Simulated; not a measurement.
# Pt: a line through a two-coordinate scan, part 2 of 2

Aim: follow the energy of Pt (Im-3m, No. 229; 1 atom in the cell) along one coordinate, length along [111] over the lengths across it, with the other held at volume per atom = 14.32 Å³.

DFT LDA, scalar-relativistic, plane waves, PAW. The steps go on from the part before.

### 10 Grid point (14.32 Å³, 1.487)

Input file input.yaml:

```yaml
crystal:
  lattice:
    - [-1.122590796, 1.557689656, 1.557689656]
    - [1.557689656, -1.122590796, 1.557689656]
    - [1.557689656, 1.557689656, -1.122590796]
  atoms:
    - { symbol: Pt, position: [0.0, 0.0, 0.0] }
basis:
  ecutwfc: 420
kpoints:
  mp_grid: { grid: [22, 22, 22] }
hamiltonian:
  xc: lda
  pseudopotentials: { kind: paw, paw: { folder: soft_1 } }
scf:
  occupations: { method: gaussian, width: 0.15 }
output:
  forces: true
  stress: true
  eigenvalues: true
  write_density: true
  write_potential: true
  elf: true
  volumetric_format: npy
```

The run is started by

```bash
> dft run input.yaml --threads 1 --pin off --max-ram 2048MiB --backend cpu --events-out ev --progress --plain --runs-dir out
```

What it wrote, shortened:

```text
[...]
SCF converged after 6 iterations
Free energy (F): -12245.452961 eV
[...]
E sigma→0 (E₀):  -12245.445189 eV
Entropy (-TS):   -0.015544 eV (-15.544 meV/atom)
Fermi energy:    24.447079 eV
[...]
--- Forces (eV/Å), atoms counted from 1 ---
  atom   1  Pt     0.00000000     0.00000000     0.00000000
[...]
--- Stress (GPa, compression-positive) ---
       48.449934      -6.697702      -6.697702
       -6.697702      48.449934      -6.697702
       -6.697702      -6.697702      48.449934
  P = ⅓ Tr σ = 48.4499 GPa (484.499 kbar)
--- Band table (eV; the first three rows and the last of 1024) ---
  k-point 0: bands = ["-74.2208", "-27.9272", "-27.8949", "-27.8949", "13.8651", "17.6694", "17.6694", "23.9546", "24.6764", "24.6764", "39.9939", "39.9939", "45.2548"]
[...]
```

Wall time 23 s (1 thread of Arm Neoverse N1, shared host); peak memory 0.42 GiB.

Axes a, b and c in the maps are those of this run's conventional cell (a, b, c = 3.790, 3.790, 3.452 Å).

Density in a lattice plane of the grid's cell (edges 3.79 and 3.45 Å, at 0.000 of the third edge), which holds Pt.

Ten even steps from ' ' (0.14 e/Å³) to '@' (11.89 e/Å³):
```
@@%%##++--..                          ..--++##%%
####++==::..                          ..::==++##
====--::..                              ..::--==
::....                                      ....
                                                
                                                
                                                
                                                
                                                
                                                
                                                
                                                
                                                
::....                                      ....
====--::..                              ..::--==
####++==::..                          ..::==++##
@@%%##++--..                          ..--++##%%
@@@@%%**--..                          ..--**%%@@
```
Columns run along the first of these edges and rows up along the second, over one cell in 24 and 18 even steps from the bottom left corner. Atoms in the plane (fractional): Pt at (0.00, 0.00).

ELF in the same plane.

Values, 10 rows by 12 columns:
```
0.58 0.56 0.49 0.32 0.26 0.22 0.21 0.22 0.26 0.32 0.49 0.56
0.56 0.50 0.37 0.27 0.26 0.25 0.26 0.25 0.26 0.27 0.37 0.50
0.37 0.32 0.26 0.25 0.25 0.27 0.29 0.27 0.25 0.25 0.26 0.32
0.20 0.19 0.19 0.21 0.25 0.28 0.29 0.28 0.25 0.21 0.19 0.19
0.11 0.12 0.14 0.20 0.26 0.29 0.30 0.29 0.26 0.20 0.14 0.12
0.20 0.19 0.19 0.21 0.25 0.28 0.29 0.28 0.25 0.21 0.19 0.19
0.37 0.32 0.26 0.25 0.25 0.27 0.29 0.27 0.25 0.25 0.26 0.32
0.56 0.50 0.37 0.27 0.26 0.25 0.26 0.25 0.26 0.27 0.37 0.50
0.58 0.56 0.49 0.32 0.26 0.22 0.21 0.22 0.26 0.32 0.49 0.56
0.63 0.59 0.54 0.36 0.25 0.20 0.17 0.20 0.25 0.36 0.54 0.59
```
Columns run along the first of these edges and rows up along the second, over one cell in 12 and 10 even steps from the bottom left corner. Atoms in the plane (fractional): Pt at (0.00, 0.00).

Both are smooth fields of the valence electrons: close to the nuclei they are not physical.

Energy on the map's scale: 710 meV/atom.

### 11 Grid point (14.32 Å³, 1.813)

input.yaml, as its differences from that of step 10:

```diff
@@ -2,5 +2,5 @@
   lattice:
-    - [-1.122590796, 1.557689656, 1.557689656]
-    - [1.557689656, -1.122590796, 1.557689656]
-    - [1.557689656, 1.557689656, -1.122590796]
+    - [-0.9143794839, 1.5944356357, 1.5944356357]
+    - [1.5944356357, -0.9143794839, 1.5944356357]
+    - [1.5944356357, 1.5944356357, -0.9143794839]
   atoms:
```

The run is started by

```bash
> dft run input.yaml --threads 1 --pin off --max-ram 2048MiB --backend cpu --events-out ev --progress --plain --runs-dir out
```

What it wrote, shortened:

```text
[...]
SCF converged after 6 iterations
Free energy (F): -12245.328392 eV
[...]
E sigma→0 (E₀):  -12245.322971 eV
Entropy (-TS):   -0.010841 eV (-10.841 meV/atom)
Fermi energy:    24.671685 eV
[...]
--- Forces (eV/Å), atoms counted from 1 ---
  atom   1  Pt     0.00000000     0.00000000     0.00000000
[...]
--- Stress (GPa, compression-positive) ---
       60.173669      -1.216373      -1.216373
       -1.216373      60.173669      -1.216373
       -1.216373      -1.216373      60.173669
  P = ⅓ Tr σ = 60.1737 GPa (601.737 kbar)
--- Band table (eV; the first three rows and the last of 1024) ---
  k-point 0: bands = ["-74.3641", "-28.0078", "-27.9917", "-27.9917", "13.9039", "16.8799", "16.8799", "25.0083", "25.2200", "25.2200", "40.5793", "40.5793", "42.1405"]
[...]
```

Run time: 33 s. Hardware: 1 thread of Arm Neoverse N1, shared host; peak memory 0.42 GiB.

That is 835 meV/atom from the zero.

### 12 The run at (14.32 Å³, 2.211)

Input file input.yaml:

```yaml
crystal:
  lattice:
    - [-0.7001362766, 1.6481323017, 1.6481323017]
    - [1.6481323017, -0.7001362766, 1.6481323017]
    - [1.6481323017, 1.6481323017, -0.7001362766]
  atoms:
    - { symbol: Pt, position: [0.0, 0.0, 0.0] }
basis:
  ecutwfc: 420
kpoints:
  mp_grid: { grid: [22, 22, 22] }
hamiltonian:
  xc: lda
  pseudopotentials: { kind: paw, paw: { folder: soft_1 } }
scf:
  occupations: { method: gaussian, width: 0.15 }
output:
  forces: true
  stress: true
  eigenvalues: true
```

The run is started by

```bash
> dft run input.yaml --threads 1 --pin off --max-ram 2048MiB --backend cpu --events-out ev --progress --plain --runs-dir out
```

What it wrote, shortened:

```text
[...]
SCF converged after 6 iterations
Free energy (F): -12245.327578 eV
[...]
E sigma→0 (E₀):  -12245.322071 eV
Entropy (-TS):   -0.011015 eV (-11.015 meV/atom)
Fermi energy:    24.668056 eV
[...]
--- Forces (eV/Å), atoms counted from 1 ---
  atom   1  Pt    -0.00000000     0.00000000    -0.00000000
[...]
--- Stress (GPa, compression-positive) ---
       60.117947       1.012058       1.012058
        1.012058      60.117947       1.012058
        1.012058       1.012058      60.117947
  P = ⅓ Tr σ = 60.1179 GPa (601.179 kbar)
--- Band table (eV; the first three rows and the last of 1024) ---
  k-point 0: bands = ["-74.3630", "-28.0039", "-28.0039", "-27.9818", "13.9033", "16.8873", "16.8873", "25.0982", "25.0982", "25.2314", "40.2093", "41.4977", "41.4977"]
[...]
```

Wall time 22 s (1 thread of Arm Neoverse N1, shared host); peak memory 0.44 GiB.

Energy on the map's scale: 836 meV/atom.

### 13 The line in numbers

What follows sums up all 2 parts.

```
length along [111] over the lengths across it, relative to the cubic cell  step  energy (meV/atom)  slope (meV/atom per unit)  pressure (GPa)
                                                                    0.551     3              10569                     −98722             330
                                                                    0.672     4               3379                     −32995             127
                                                                    0.820     5                711                      −9134              38
                                                                    1.000     6                 25                          0              14
                                                                    1.219     9                335                       1789              27
                                                                    1.487    10                710                        805              48
                                                                    1.813    11                835                        120              60
                                                                    2.211    12                836                        −82              60
```

Energies count from the relaxed crystal. Slopes come from the forces (and the stress, where the cell changes), not from differences of energies.

```
                                                   run                                      outcome
step 7, run with an altered structure (against step 6)  converged, 5 SCF cycles; not a sound result
```

Along the line the energy is lowest at 1.000, 25 meV/atom from the zero. A fit to energies and slopes at the lowest point and its two neighbours puts the minimum at 0.9998, with a curvature of about 27000 meV/atom per (unit)². The highest point computed, at 0.551, lies 10545 meV/atom above the lowest. This is one cut through a surface in two coordinates; the map's lowest point lies off it. The runs treat Pt without spin-orbit coupling.
